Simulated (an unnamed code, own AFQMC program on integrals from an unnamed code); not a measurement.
# ZrN₃ (quartet): quantum Monte Carlo beside coupled cluster at distance Zr1–N3 = 1.393 Å, def2-SVP, part 2 of 2

unnamed code, Gaussian basis, and an in-house AFQMC program on its integrals; all values are calculated; def2-SVP, frozen cores. Earlier steps stand in the parts before.

**10. CCSD(T) on UHF**

Input file in.yaml:

```yaml
crystal:
  periodic: [false, false, false]
  atoms:
    - {symbol: Zr, position_ang: [0.000000, -0.243366, 0.387142]}
    - {symbol: N, position_ang: [0.569668, 0.308016, -1.797302]}
    - {symbol: N, position_ang: [0.000000, 0.968981, 1.073191]}
    - {symbol: N, position_ang: [-0.569668, 0.308016, -1.797302]}
basis:
  gaussian: {orbitals: def2-SVP}
magnetization: {spin_polarized: true, initial_magnetization: 3}
correlation: {method: ccsd_t, electrons: outside_noble_gas, hamiltonian_folder: ham}
```

Command:

```
$ dft run in.yaml --threads 1 --pin off --events-out ev --progress --plain --max-ram 16896MiB --backend cuda --devices 0, --max-vram 18GiB
```

The log of the run:

```text
Functional definition: HF
  name "HF"
  cite "Fock, Z. Phys. 61, 126 (1930) doi:10.1007/BF01340294"
  parent pbe
  exchange = exact_x
  correlation = 0
756 factors; integrals over basis functions are off by at most 1.6e-3 eV
mean field evaluation 1: about -5694.7431 eV, gradient 3.0e1 eV
mean field evaluation 2: about -5694.7615 eV, gradient 3.0e1 eV
mean field evaluation 4: about -5699.0650 eV, gradient 3.0e0 eV
mean field evaluation 8: about -5699.2009 eV, gradient 3.0e-1 eV
mean field evaluation 16: about -5693.7535 eV, gradient 1.0e1 eV
mean field evaluation 32: about -5687.2263 eV, gradient 1.1e1 eV
mean field evaluation 64: about -5699.1993 eV, gradient 3.8e-1 eV
mean field evaluation 96: about -5698.5755 eV, gradient 3.5e-1 eV
mean field evaluation 128: about -5697.4897 eV, gradient 1.2e0 eV
mean field evaluation 160: about -5698.1868 eV, gradient 1.3e-3 eV
mean field evaluation 192: about -5696.8921 eV, gradient 5.8e-1 eV
mean field evaluation 224: about -5696.8089 eV, gradient 1.4e0 eV
mean field -5699.20968657 eV, -209.4420929182 hartree, gradient 2.3e-6 eV, S^2 3.771448; 11 other end points of the search recorded, 0 dependent functions left out
determinant -5699.20968657 eV, -209.4420929182 hartree, with singles and doubles -5713.53443842 eV, -209.9685178392 hartree
determinant -5698.57060731 eV, -209.4186071888 hartree, with singles and doubles -5712.79036465 eV, -209.9411736325 hartree
determinant -5698.18676773 eV, -209.4045013443 hartree, with singles and doubles -5712.34785514 eV, -209.9249117080 hartree
determinant -5697.55128339 eV, -209.3811477257 hartree, with singles and doubles -5711.47858114 eV, -209.8929664777 hartree
determinant -5697.49924090 eV, -209.3792351992 hartree, with singles and doubles -5711.92846748 eV, -209.9094994956 hartree
determinant -5697.26993245 eV, -209.3708082692 hartree, with singles and doubles -5711.42909566 eV, -209.8911479200 hartree
7 core orbitals not correlated: weight in the atoms' cores, before any rotation towards them, 0.908 or more for the frozen orbitals, at most 0.068 for the correlated occupied ones
reference -5699.20968657 eV, -209.4420929182 hartree; 11, 8 occupied and 55, 58 virtual orbitals, 756 factors
second order -14.02378925 eV of doubles, -0.00000000 eV of singles
cycle   1  -14.32552683 eV  change   -7.7e-4 eV  update   6.8e-3
cycle   2  -14.32777492 eV  change   -2.2e-3 eV  update   5.9e-3
cycle   3  -14.32650883 eV  change    1.3e-3 eV  update   4.6e-3
cycle   4  -14.32596484 eV  change    5.4e-4 eV  update   2.7e-3
cycle   5  -14.33173290 eV  change   -5.8e-3 eV  update   1.2e-3
cycle   6  -14.33313102 eV  change   -1.4e-3 eV  update   7.1e-4
cycle   7  -14.33204090 eV  change    1.1e-3 eV  update   4.2e-4
cycle   8  -14.33167999 eV  change    3.6e-4 eV  update   2.1e-4
cycle   9  -14.33164183 eV  change    3.8e-5 eV  update   1.2e-4
cycle  10  -14.33169763 eV  change   -5.6e-5 eV  update   7.0e-5
cycle  11  -14.33174716 eV  change   -5.0e-5 eV  update   4.4e-5
cycle  12  -14.33170254 eV  change    4.5e-5 eV  update   2.9e-5
cycle  13  -14.33170089 eV  change    1.6e-6 eV  update   1.2e-5
perturbative correction -0.59576995 eV, -0.0218941420 hartree
Total energy: -5714.13715741 eV, -209.9906673535 hartree
```

It took 7.5 s on 1 × NVIDIA H100 80GB HBM3 with 1 thread of AMD EPYC 7R13 (Zen 3), shared host; peak host memory 1.6 GiB.

From the report: ⟨S²⟩ of the determinant 3.771 (pure quartet: 3.75); correlation -14.9275 eV; T1 0.039; largest double amplitude 0.05.

This run also writes the integrals to the folder ham.

**11. Phaseless AFQMC, CISD trial on UHF**

It reads the integrals that the CCSD(T) run on this determinant wrote.

Command:

```
$ afqmc ham --method phaseless --trial cisd --walkers 4000 --populations 20 --least-time 60 --time-step 0.005 --steps-per-block 50 --equilibration-blocks 40 --max-blocks 4000 --target-error 0.00026 --factor-cut 1e-05 --start spin_pure --seed 2835 --release-times 0.24,0.6,1.2,1.8,2.6 --release-step 0.04 --release-every 4 --taylor-order 6
```

The log of the run:

```text
orbitals 66  electrons 11 8  factors 582 of 756
reference energy -209.44209292 Eh
CCSD correlation -0.52668080 Eh in 20 cycles, weight of the determinant in the CISD state 0.7886
energy of the start -209.967299 Eh
 block  time / (1/Eh)  mean weight  energy / Eh
     1     0.250  0.9999  -209.955257
     2     0.500  0.9999  -209.965421
     3     0.750  0.9993  -209.975331
     4     1.000  1.0001  -209.980454
     5     1.250  1.0000  -209.982132
     6     1.500  0.9994  -209.985546
     7     1.750  1.0001  -209.987599
     8     2.000  1.0002  -209.991119
     9     2.250  0.9998  -209.990537
    10     2.500  0.9998  -209.992493
    13     3.250  0.9998  -209.991199
    17     4.250  0.9994  -209.991345
    21     5.250  0.9997  -209.992221
    25     6.250  1.0004  -209.989234
    29     7.250  1.0000  -209.992719
    33     8.250  0.9999  -209.992811
    37     9.250  0.9999  -209.989391
    41    10.250  1.0004  -209.989805
    45    11.250  1.0000  -209.990783
    49    12.250  1.0002  -209.992599
    53    13.250  1.0002  -209.991517
    57    14.250  1.0004  -209.992334
    61    15.250  0.9999  -209.994175
    65    16.250  0.9998  -209.993334
    69    17.250  1.0005  -209.993313
    73    18.250  1.0002  -209.993341
    77    19.250  0.9995  -209.994475
    81    20.250  1.0001  -209.989926
    85    21.250  1.0003  -209.994940
    89    22.250  0.9997  -209.990448
    93    23.250  1.0000  -209.992419
    97    24.250  0.9996  -209.995224
   101    25.250  0.9998  -209.993938
   105    26.250  0.9995  -209.989811
   109    27.250  1.0004  -209.995104
   113    28.250  0.9999  -209.988735
   117    29.250  1.0002  -209.990497
   121    30.250  1.0002  -209.990796
   125    31.250  0.9996  -209.989042
   129    32.250  1.0006  -209.992085
   133    33.250  0.9999  -209.989103
   137    34.250  1.0005  -209.991268
   141    35.250  1.0000  -209.993659
   145    36.250  1.0001  -209.991764
   149    37.250  0.9993  -209.993955
   153    38.250  1.0005  -209.995534
   157    39.250  1.0003  -209.989014
   161    40.250  1.0001  -209.990316
   165    41.250  1.0003  -209.990019
   169    42.250  0.9999  -209.990109
error from the spread of 20 populations
released: time / (1/Eh)  energy / Eh  error  mean overlap
  0.24  -209.991188  0.001062  0.9991
  0.60  -209.992945  0.000250  1.0001
  1.20  -209.993002  0.000311  0.9988
  1.80  -209.993318  0.000609  0.9925
  2.60  -209.993812  0.000764  0.9966
energy -209.991871 +/- 0.000302 Eh
```

Hardware: 1 × NVIDIA H100 80GB HBM3 with 2 threads of AMD EPYC 7R13 (Zen 3), shared host.

Energy -5714.1699 ± 0.0082 eV. Caveats: constraint bias not in the error.

**12. AFQMC on the ladder**

On the ROHF determinant, counted from CCSD(T) (a yardstick, not exact):

```csv
level,energy (eV),from CCSD(T) (meV),statistical error (meV)
HF,-5698.9268,+15140.9,
MP2,-5713.2851,+782.5,
CCSD,-5713.4577,+610.0,
CCSD(T),-5714.0676,0.0,
"Phaseless AFQMC, CISD trial, step 0.005, 4000 walkers",-5714.1141,-46.4,9.2
```

On the UHF determinant, counted from CCSD(T) (a yardstick, not exact):

```csv
level,energy (eV),from CCSD(T) (meV),statistical error (meV)
HF,-5699.2097,+14927.5,
MP2,-5713.2335,+903.7,
CCSD,-5713.5414,+595.8,
CCSD(T),-5714.1372,0.0,
"Phaseless AFQMC, CISD trial, step 0.005, 4000 walkers",-5714.1699,-32.8,8.2
```

The functionals' totals stand on their own zeros and serve differences with other points: PBE -5733.383 eV; r2SCAN -5736.031 eV; PBE0 -5732.403 eV; B3LYP -5737.888 eV; wB97M-V -5733.987 eV; B2PLYP -5728.887 eV.

**13. Results**

What follows sums up all 2 parts.

| quantity | value |
| --- | --- |
| Phaseless AFQMC, CISD trial on ROHF from CCSD(T) | -46.4 ± 9.2 meV |
| Phaseless AFQMC, CISD trial on UHF from CCSD(T) | -32.8 ± 8.2 meV |

What this shows: On ROHF the phaseless walk with the CISD trial lies -46.4 meV from CCSD(T), 5 times its error bar. On UHF the phaseless walk with the CISD trial lies -32.8 meV from CCSD(T), 4 times its error bar. Error bars are statistical and leave out the constraint, the time step and what remains of the start. Zr carries a core potential, and spin-orbit coupling is left out.
